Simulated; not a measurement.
# BN: field gradients as cell or settings change, part 2 of 2

Aim: follow the field gradients at the nuclei of BN through further changes. The cell is an entry of the Crystallography Open Database (COD). Its positions were relaxed in an earlier run. Planned: z stretched by -3 %, ions relaxed; z stretched by -2 %, ions relaxed; z stretched by -1 %, ions relaxed; z stretched by +1 %, ions relaxed.

DFT, PBE, plane-wave PAW, default files, scalar-relativistic, frozen cores.

## 4. Z stretched by -1 %, ions relaxed

input.yaml

```yaml
crystal:
  lattice:
    - [2.54, 0.0, 0.0]
    - [-1.27, 2.1997045256, 0.0]
    - [0.0, 0.0, 6.53202]
  atoms:
    - { symbol: B, position: [0.3333333333, 0.6666666667, 0.25] }
    - { symbol: B, position: [0.6666666667, 0.3333333333, 0.75] }
    - { symbol: "N", position: [0.3333333333, 0.6666666667, 0.75] }
    - { symbol: "N", position: [0.6666666667, 0.3333333333, 0.25] }
kpoints:
  mp_grid: { grid: [13, 13, 5] }
scf:
  occupations: { method: fermi_dirac, width: 0.02 }
hamiltonian:
  xc: pbe
  pseudopotentials: { kind: paw, frozen_core: stored }
output:
  forces: true
  stress: true
  populations: true
  efg: { quadrupole_moments_barn: { B: 0.04059, "N": 0.02044 } }
  write_density: true
  write_potential: true
  elf: true
  volumetric_format: npy
relax:
  f_tol: 0.02
  max_steps: 60
```

Started as:

```console
$ dft run input.yaml --threads 1 --pin off --max-ram 3072MiB --backend cpu --events-out ev --progress --plain --runs-dir out
```

Output:

```text
Warning: output.stress: scf.convergence.dr2_threshold = 1e-7 eV (the SCF's general default) is looser than the 4e-10 eV advised for a printed stress (1e-10 eV for each atom of the cell: 4). What an SCF threshold leaves in a stress goes as its square root, and in the free energy as the threshold itself, and one threshold admits the most on a small cell: of the crystals measured, under no hybrid functional and no lock of the moments, on runs that ended without the residual-converged pass, on stresses that held no estimate of that error, the worst erred by over 100 MPa in a component at 1e-7 eV an atom and by under 5 at 1e-10. Every solve of this run answers to scf.convergence.dr2_threshold, and the tensor of one is reported: a single SCF on the reported geometry and on this run's grids (its basis.xc_grid and basis.ecutrho_ratio typed), with scf.convergence.dr2_threshold at 4e-10 eV or tighter, prints it and tightens no other solve. Else set scf.convergence.dr2_threshold to 4e-10 eV or tighter. The threshold is an SCF's pass mark: one that does not reach it within its budget of iterations ends unconverged, or closes short of it on a stop that the run arms, and scf.convergence.dr2_threshold's page says what that costs each kind of run
Warning: RAYON_NUM_THREADS=1 ignored (pool sized by the plan → 1); use --threads N
Engine: dft, x86_64-unknown-linux-gnu
Pseudopotentials: kind: paw
Pseudopotential: B, paw, valence charge 3, recommended cutoff 420 eV (normal), B.paw
Pseudopotential: N, paw, valence charge 5, recommended cutoff 420 eV (normal), N.paw
Functional definition: PBE
  parameter kappa = 0.804
  parameter beta = 0.06672455060314922
  exchange = pbe_x(kappa = kappa, mu = beta*pi^2/3)
  correlation = pbe_c(beta = beta)
Crystal: 4 atoms, lattice volume = 36.496 Å³
Basis set: ecut = 420 eV, 735 PW (Γ), exchange–correlation on 36×36×90 points (8 copies of the dense FFT grid, shifted against one another)
Bands: 12, of which v1, the nominal top of the filled ones, is band 8 counted from 1 (7 counted from 0)
Symmetry: 24 space group operations
Space group: P63/mmc (ITA 194), of the structure as read, at distance tolerance 3.3e-5 Å
k-points: 63 of 845
Non-local potential: B, projectors of the file, l = 0: 2, l = 1: 2, l = 2: 1
Non-local potential: N, projectors of the file, l = 0: 2, l = 1: 2, l = 2: 1
PAW form: soft (Blöchl's): semilocal exchange-correlation on the pseudo side does not see the compensation charge
PAW one-centre angular grid: B, 110 points (default); XC on 64 Gauss nodes
PAW one-centre angular grid: N, 110 points (default); XC on 64 Gauss nodes
Initial density: superposition of atomic densities (neutral atoms: chi_scale 0, normalization atom), corrected by the library's trained network
Initial wavefunctions: pseudopotential atomic-orbital guess
Functional: x = pbe(κ = 0.804, μ = 0.2195149727645171), c = pbe(β = 0.06672455060314922)
SCF iter   1: F=—  HF=-1084.768601 eV  |F-HF|=—  |Δ(HF+E_count)|=         —  Δρ=1.62e-3  dr2=2.70e-4  ethr=1.77e-3  ⟨swp⟩=6.3  Hψ=4714  notcnv=0
preconditioner: auto → none  [insulator: Δε(μ)=4.191 eV  Ē_g=15.524 eV  σ=0.020 eV  W_gap=1.00  n_scr=4 (ndim 8)  ℏωp=24.6 eV  f_vac=0.016  D(μ)=0.00/eV (n_scr^D=0)  ε∞_Penn≈3.5]
SCF iter   2: F=—  HF=-1084.769577 eV  |F-HF|=—  |Δ(HF+E_count)|=   9.76e-4  Δρ=7.80e-4  dr2=5.61e-5  ethr=1.69e-6  ⟨swp⟩=2.1  Hψ=1955  notcnv=0
SCF iter   3: F=—  HF=-1084.769841 eV  |F-HF|=—  |Δ(HF+E_count)|=   2.63e-4  Δρ=3.73e-4  dr2=1.23e-5  ethr=3.51e-7  ⟨swp⟩=2.0  Hψ=1189  notcnv=0
iter 4 did not close the SCF: its close was put off for the readings that it lacked (scf_convergence_deferred on its scf_iter line)
SCF iter   4: F=-1084.769921 eV  HF=-1084.769920 eV  |F-HF|=1.78e-7  |Δ(HF+E_count)|=   7.97e-5  Δρ=2.12e-5  dr2=8.88e-8  ethr=7.70e-8  ⟨swp⟩=2.1  Hψ=1260  notcnv=0
iter 5 did not close the SCF: its close was put off for the readings that it lacked (scf_convergence_deferred on its scf_iter line)
SCF iter   5: F=-1084.769921 eV  HF=-1084.769921 eV  |F-HF|=1.78e-10  |Δ(HF+E_count)|=   2.11e-7  Δρ=6.05e-6  dr2=1.01e-8  ethr=5.55e-10  ⟨swp⟩=2.0  Hψ=1254  notcnv=0
SCF iter   6: F=-1084.769921 eV  HF=-1084.769921 eV  |F-HF|=9.09e-12  |Δ(HF+E_count)|=   4.74e-9  Δρ=1.19e-6  dr2=3.64e-10  ethr=6.30e-11  ⟨swp⟩=5.0  Hψ=4127  notcnv=0
SCF 1 converged in 6 iterations: F = -1084.769921 eV  dr2 = 3.64e-10
relax step   1: F+E_penalty+E_count = -1084.76992066 eV  Δ(F+E_penalty+E_count) = +0.000e0 eV  max|allowed force component| = 1.110e-16 eV/Å  Δτ_max = 0.0000 Å  (6 SCF iters, accepted)
NSCF: frozen V_eff on 63 k-points
the band table was solved once a step of the walk had ended and its energy, with any forces and stress, was formed, with the checks that follow a solve (4854 applications of the Hamiltonian). They found nothing against the state; the energy, forces and stress were not computed again (output.eigenvalues in the input reference)
SCF converged after 6 iterations
Free energy (F): -1084.769921 eV
Harris-Foulkes:  -1084.769921 eV  (|F-HF|=9.09e-12)
Internal energy: -1084.769921 eV  (E = F + TS)
E sigma→0 (E₀):  -1084.769921 eV
Fermi energy:    6.819525 eV
--- Per-component energies (eV) ---
  E_band       = -37.537124
  E_kinetic    = 362.751175
  E_local      = -668.589394  (includes V_loc(G=0)·N_el)
  E_nonlocal   = 114.777805
  E_hartree    = 213.110869
  E_xc         = -183.443137
  E_vxc        = -227.546888  (∫ρ·V_xc dr)
  E_paw        = -413.152653  (= ΣΔE_a)
  E_vpaw       = -45.151479  (= ΣTr[D̂ρ^β])
  E_aug_tail   = 0.000209  (compensation charges beyond the density's cutoff)
  E_ewald      = -510.224795
  E_smearing   = -0.000000  (= −TS)
  E_closure    = -0.000000  (closes the sum)
  Σ components = -1084.769921   (vs F -1084.769921, Δ=0.00e0)
--- Forces (eV/Å), atoms counted from 1 ---
  atom   1  B     -0.00000000     0.00000000     0.00000000
  atom   2  B     -0.00000000     0.00000000     0.00000000
  atom   3  N     -0.00000000     0.00000000     0.00000000
  atom   4  N      0.00000000    -0.00000000     0.00000000
  max |Σ_I F_I| component: 2.96e-16 eV/Å
--- Stress (GPa, compression-positive) ---
      -11.249218      -0.000000       0.000000
       -0.000000     -11.249218       0.000000
        0.000000       0.000000       3.397817
  P = ⅓ Tr σ = -6.3669 GPa (-63.669 kbar)
--- PAW observables at the nuclei: V_zz in 10²¹ V/m², potentials from the cell's mean, atoms counted from 1 ---
  atom   1  B  V_zz =    +2.848204   η = 0.0000   by run symmetry: allowed   C_q = +2.7954 MHz
            electrostatic potential = -321.849319 V   contact ρ = none
  atom   2  B  V_zz =    +2.848204   η = 0.0000   by run symmetry: allowed   C_q = +2.7954 MHz
            electrostatic potential = -321.849319 V   contact ρ = none
  atom   3  N  V_zz =    -0.889167   η = 0.0000   by run symmetry: allowed   C_q = -0.4395 MHz
            electrostatic potential = -511.875598 V   contact ρ = none
  atom   4  N  V_zz =    -0.889167   η = 0.0000   by run symmetry: allowed   C_q = -0.4395 MHz
            electrostatic potential = -511.875598 V   contact ρ = none
--- Band table (eV; the first three rows and the last of 63) ---
  k-point 0: bands = ["-12.8986", "-12.5609", "-1.4142", "0.9134", "3.2874", "3.2874", "3.3346", "3.3346", "10.0185", "14.9926", "15.8754", "15.8754"]
  k-point 1: bands = ["-12.8683", "-12.5953", "-1.2324", "0.6298", "3.2926", "3.2926", "3.3303", "3.3303", "10.4918", "14.4046", "15.8892", "15.8892"]
  k-point 2: bands = ["-12.7873", "-12.6832", "-0.7277", "-0.0286", "3.3044", "3.3044", "3.3184", "3.3184", "11.6824", "13.1369", "15.9251", "15.9251"]
  k-point 62: bands = ["-9.2902", "-9.2758", "-3.1091", "-3.0674", "-2.1944", "-2.1841", "4.4733", "4.6301", "9.2493", "9.3558", "16.2327", "17.0425"]
--- Relaxed structure (1 steps of the walk, 1 accepted, 0 SCFs on fresh bases) ---
  F+E_penalty+E_count = -1084.76992066 eV   max|allowed force component| = 1.110e-16 eV/Å
  atoms:
    - { symbol: B, position: [0.33333333333333337, 0.6666666666666667, 0.25] }
    - { symbol: B, position: [0.6666666666666667, 0.33333333333333337, 0.7500000000000001] }
    - { symbol: N, position: [0.33333333333333337, 0.6666666666666667, 0.7500000000000001] }
    - { symbol: N, position: [0.6666666666666667, 0.33333333333333337, 0.25] }
--- Löwdin populations: 4 sites ---
  site symbol       q [e]
     0      B      2.6038
     1      B      2.6038
     2      N      5.3403
     3      N      5.3403
  spilling = 0.006992 (of n_electrons = 16.000000)
```

It took 8.7 s on 1 thread of Intel Xeon at 2.50GHz (Skylake/Cascade Lake), shared host; peak memory 0.35 GiB.

No atom moved: the forces were under the tolerance from the start.

At the end: gap on the mesh 4.20 eV, largest force 0.000 eV/Å, pressure -6.4 GPa.

What changed since step 2 (V_zz in 10²¹ V/m²):

```tsv
site	atoms	V_zz, step 2	V_zz, step 4	η, step 2	η, step 4
B	1, 2	2.85	2.85	0.00	0.00
N	3, 4	-0.93	-0.89	0.00	0.00
```

The sizes of the gradients above 0.15 moved by 4 % at N (-0.93 to -0.89). With rigid cores the core electrons don't respond to the crystal's field.

## 5. Z stretched by +1 %, ions relaxed

Edit input.yaml of step 4 so:

```diff
@@ -4,3 +4,3 @@
     - [-1.27, 2.1997045256, 0.0]
-    - [0.0, 0.0, 6.53202]
+    - [0.0, 0.0, 6.66398]
   atoms:
@@ -22,6 +22,2 @@
   efg: { quadrupole_moments_barn: { B: 0.04059, "N": 0.02044 } }
-  write_density: true
-  write_potential: true
-  elf: true
-  volumetric_format: npy
 relax:
```

Started as:

```console
$ dft run input.yaml --threads 1 --pin off --max-ram 3072MiB --backend cpu --events-out ev --progress --plain --runs-dir out
```

Output:

```text
Warning: output.stress: scf.convergence.dr2_threshold = 1e-7 eV (the SCF's general default) is looser than the 4e-10 eV advised for a printed stress (1e-10 eV for each atom of the cell: 4). What an SCF threshold leaves in a stress goes as its square root, and in the free energy as the threshold itself, and one threshold admits the most on a small cell: of the crystals measured, under no hybrid functional and no lock of the moments, on runs that ended without the residual-converged pass, on stresses that held no estimate of that error, the worst erred by over 100 MPa in a component at 1e-7 eV an atom and by under 5 at 1e-10. Every solve of this run answers to scf.convergence.dr2_threshold, and the tensor of one is reported: a single SCF on the reported geometry and on this run's grids (its basis.xc_grid and basis.ecutrho_ratio typed), with scf.convergence.dr2_threshold at 4e-10 eV or tighter, prints it and tightens no other solve. Else set scf.convergence.dr2_threshold to 4e-10 eV or tighter. The threshold is an SCF's pass mark: one that does not reach it within its budget of iterations ends unconverged, or closes short of it on a stop that the run arms, and scf.convergence.dr2_threshold's page says what that costs each kind of run
Warning: RAYON_NUM_THREADS=1 ignored (pool sized by the plan → 1); use --threads N
Engine: dft, x86_64-unknown-linux-gnu
Pseudopotentials: kind: paw
Pseudopotential: B, paw, valence charge 3, recommended cutoff 420 eV (normal), B.paw
Pseudopotential: N, paw, valence charge 5, recommended cutoff 420 eV (normal), N.paw
Functional definition: PBE
  parameter kappa = 0.804
  parameter beta = 0.06672455060314922
  exchange = pbe_x(kappa = kappa, mu = beta*pi^2/3)
  correlation = pbe_c(beta = beta)
Crystal: 4 atoms, lattice volume = 37.233 Å³
Basis set: ecut = 420 eV, 737 PW (Γ), exchange–correlation on 36×36×90 points (8 copies of the dense FFT grid, shifted against one another)
Bands: 12, of which v1, the nominal top of the filled ones, is band 8 counted from 1 (7 counted from 0)
Symmetry: 24 space group operations
Space group: P63/mmc (ITA 194), of the structure as read, at distance tolerance 3.3e-5 Å
k-points: 63 of 845
Non-local potential: B, projectors of the file, l = 0: 2, l = 1: 2, l = 2: 1
Non-local potential: N, projectors of the file, l = 0: 2, l = 1: 2, l = 2: 1
PAW form: soft (Blöchl's): semilocal exchange-correlation on the pseudo side does not see the compensation charge
PAW one-centre angular grid: B, 110 points (default); XC on 64 Gauss nodes
PAW one-centre angular grid: N, 110 points (default); XC on 64 Gauss nodes
Initial density: superposition of atomic densities (neutral atoms: chi_scale 0, normalization atom), corrected by the library's trained network
Initial wavefunctions: pseudopotential atomic-orbital guess
Functional: x = pbe(κ = 0.804, μ = 0.2195149727645171), c = pbe(β = 0.06672455060314922)
SCF iter   1: F=—  HF=-1084.782672 eV  |F-HF|=—  |Δ(HF+E_count)|=         —  Δρ=1.77e-3  dr2=3.66e-4  ethr=1.77e-3  ⟨swp⟩=6.4  Hψ=4714  notcnv=0
preconditioner: auto → none  [insulator: Δε(μ)=4.215 eV  Ē_g=15.486 eV  σ=0.020 eV  W_gap=1.00  n_scr=4 (ndim 8)  ℏωp=24.3 eV  f_vac=0.023  D(μ)=0.00/eV (n_scr^D=0)  ε∞_Penn≈3.5]
SCF iter   2: F=—  HF=-1084.783621 eV  |F-HF|=—  |Δ(HF+E_count)|=   9.48e-4  Δρ=8.23e-4  dr2=6.67e-5  ethr=2.29e-6  ⟨swp⟩=2.2  Hψ=1955  notcnv=0
SCF iter   3: F=—  HF=-1084.783870 eV  |F-HF|=—  |Δ(HF+E_count)|=   2.49e-4  Δρ=4.06e-4  dr2=1.41e-5  ethr=4.17e-7  ⟨swp⟩=2.0  Hψ=1153  notcnv=0
SCF iter   4: F=—  HF=-1084.783959 eV  |F-HF|=—  |Δ(HF+E_count)|=   8.85e-5  Δρ=2.63e-5  dr2=1.08e-7  ethr=8.84e-8  ⟨swp⟩=2.1  Hψ=1258  notcnv=0
iter 5 did not close the SCF: its close was put off for the readings that it lacked (scf_convergence_deferred on its scf_iter line)
SCF iter   5: F=-1084.783959 eV  HF=-1084.783959 eV  |F-HF|=9.25e-9  |Δ(HF+E_count)|=   2.88e-7  Δρ=7.97e-6  dr2=1.87e-8  ethr=6.74e-10  ⟨swp⟩=2.0  Hψ=1254  notcnv=0
SCF iter   6: F=-1084.783959 eV  HF=-1084.783959 eV  |F-HF|=3.42e-10  |Δ(HF+E_count)|=  3.63e-10  Δρ=1.72e-6  dr2=8.38e-10  ethr=1.17e-10  ⟨swp⟩=1.9  Hψ=2541  notcnv=0
SCF 1 converged in 6 iterations: F = -1084.783959 eV  dr2 = 8.38e-10
relax step   1: F+E_penalty+E_count = -1084.78395895 eV  Δ(F+E_penalty+E_count) = +0.000e0 eV  max|allowed force component| = 2.405e-16 eV/Å  Δτ_max = 0.0000 Å  (6 SCF iters, accepted)
NSCF: frozen V_eff on 63 k-points
the band table was solved once a step of the walk had ended and its energy, with any forces and stress, was formed, with the checks that follow a solve (4812 applications of the Hamiltonian). They found nothing against the state; the energy, forces and stress were not computed again (output.eigenvalues in the input reference)
SCF converged after 6 iterations
Free energy (F): -1084.783959 eV
Harris-Foulkes:  -1084.783959 eV  (|F-HF|=3.42e-10)
Internal energy: -1084.783959 eV  (E = F + TS)
E sigma→0 (E₀):  -1084.783959 eV
Fermi energy:    6.620828 eV
--- Per-component energies (eV) ---
  E_band       = -40.883481
  E_kinetic    = 362.647458
  E_local      = -687.950954  (includes V_loc(G=0)·N_el)
  E_nonlocal   = 114.767614
  E_hartree    = 221.138718
  E_xc         = -183.397814
  E_vxc        = -227.479575  (∫ρ·V_xc dr)
  E_paw        = -413.147410  (= ΣΔE_a)
  E_vpaw       = -45.145148  (= ΣTr[D̂ρ^β])
  E_aug_tail   = 0.000204  (compensation charges beyond the density's cutoff)
  E_ewald      = -498.841776
  E_smearing   = -0.000000  (= −TS)
  E_closure    = -0.000000  (closes the sum)
  Σ components = -1084.783959   (vs F -1084.783959, Δ=0.00e0)
--- Forces (eV/Å), atoms counted from 1 ---
  atom   1  B      0.00000000     0.00000000     0.00000000
  atom   2  B      0.00000000    -0.00000000     0.00000000
  atom   3  N     -0.00000000     0.00000000     0.00000000
  atom   4  N      0.00000000    -0.00000000     0.00000000
  max |Σ_I F_I| component: 5.18e-16 eV/Å
--- Stress (GPa, compression-positive) ---
      -11.059019      -0.000000       0.000000
       -0.000000     -11.059019       0.000000
        0.000000       0.000000       2.714596
  P = ⅓ Tr σ = -6.4678 GPa (-64.678 kbar)
--- PAW observables at the nuclei: V_zz in 10²¹ V/m², potentials from the cell's mean, atoms counted from 1 ---
  atom   1  B  V_zz =    +2.842367   η = 0.0000   by run symmetry: allowed   C_q = +2.7897 MHz
            electrostatic potential = -321.637520 V   contact ρ = none
  atom   2  B  V_zz =    +2.842367   η = 0.0000   by run symmetry: allowed   C_q = +2.7897 MHz
            electrostatic potential = -321.637520 V   contact ρ = none
  atom   3  N  V_zz =    -0.856337   η = 0.0000   by run symmetry: allowed   C_q = -0.4232 MHz
            electrostatic potential = -511.654509 V   contact ρ = none
  atom   4  N  V_zz =    -0.856337   η = 0.0000   by run symmetry: allowed   C_q = -0.4232 MHz
            electrostatic potential = -511.654509 V   contact ρ = none
--- Band table (eV; the first three rows and the last of 63) ---
  k-point 0: bands = ["-13.0840", "-12.7936", "-1.5327", "0.5841", "3.0809", "3.0809", "3.1195", "3.1195", "9.6877", "14.5737", "15.6780", "15.6780"]
  k-point 1: bands = ["-13.0577", "-12.8229", "-1.3661", "0.3284", "3.0854", "3.0854", "3.1159", "3.1159", "10.1343", "13.9700", "15.6897", "15.6897"]
  k-point 2: bands = ["-12.9878", "-12.8981", "-0.9049", "-0.2677", "3.0943", "3.0943", "3.1062", "3.1062", "11.2726", "12.6942", "15.7198", "15.7198"]
  k-point 62: bands = ["-9.4985", "-9.4863", "-3.3148", "-3.2788", "-2.4016", "-2.3927", "4.2763", "4.4170", "9.0502", "9.1431", "16.0471", "16.8140"]
--- Relaxed structure (1 steps of the walk, 1 accepted, 0 SCFs on fresh bases) ---
  F+E_penalty+E_count = -1084.78395895 eV   max|allowed force component| = 2.405e-16 eV/Å
  atoms:
    - { symbol: B, position: [0.33333333333333337, 0.6666666666666667, 0.25] }
    - { symbol: B, position: [0.6666666666666667, 0.33333333333333337, 0.75] }
    - { symbol: N, position: [0.33333333333333337, 0.6666666666666667, 0.75] }
    - { symbol: N, position: [0.6666666666666667, 0.33333333333333337, 0.25] }
--- Löwdin populations: 4 sites ---
  site symbol       q [e]
     0      B      2.6025
     1      B      2.6025
     2      N      5.3407
     3      N      5.3407
  spilling = 0.007101 (of n_electrons = 16.000000)
```

Run time: 7.6 s. Hardware: 1 thread of Intel Xeon at 2.50GHz (Skylake/Cascade Lake), shared host; peak memory 0.34 GiB.

No atom moved: the forces were under the tolerance from the start.

State: gap on the mesh 4.23 eV, largest force 0.000 eV/Å, pressure -6.5 GPa.

What changed since step 2 (V_zz in 10²¹ V/m²):

```tsv
site	atoms	V_zz, step 2	V_zz, step 5	η, step 2	η, step 5
B	1, 2	2.85	2.84	0.00	0.00
N	3, 4	-0.93	-0.86	0.00	0.00
```

The sizes of the gradients above 0.15 moved by 8 % at N (-0.93 to -0.86). With rigid cores the core electrons don't respond to the crystal's field.

## 6. From gradients to spectra (values of step 5)

These are for the changed cell of step 5 (z stretched by +1 %, ions relaxed; gap on the mesh 4.23 eV, largest force 0.000 eV/Å, pressure -6.5 GPa).

¹¹B (I = 3/2, Q = 40.59 mb) in zero field: pure quadrupole lines, for atoms at rest. Strengths are squared matrix elements for a powder, against the strongest line of the same site.

```tsv
site	count	line (MHz)	strength
B	2	1.39	1.00
```

## 7. Results

What follows sums up all 2 parts.

```
                                                 quantity                                                                 value
                                           state (step 1)  gap on the mesh 4.21 eV, largest force 0.000 eV/Å, pressure -6.4 GPa
                         V_zz by site, step 1 (10²¹ V/m²)                                                       B 2.84, N -0.87
                              largest C_Q in size, step 1                                                    2.79 MHz, ¹¹B at B
step 3 (z stretched by -2 %, ions relaxed) against step 2                                           2.4 % at N (-0.93 to -0.91)
step 4 (z stretched by -1 %, ions relaxed) against step 2                                             4 % at N (-0.93 to -0.89)
step 5 (z stretched by +1 %, ions relaxed) against step 2                                             8 % at N (-0.93 to -0.86)
```

Site B (3 N at 1.47 Å) carries the largest gradient. For step 5: the highest ¹¹B quadrupole line lies at 1.39 MHz, for nuclei at rest; thermal motion mostly lowers such lines a little. At this cell the PBE pressure is -6 GPa (principal stresses up to 11 GPa in size), so it isn't the equilibrium cell of PBE.

These are semilocal Kohn-Sham gaps, which aren't the measured quantity. Such gaps usually fall short of the measured ones.
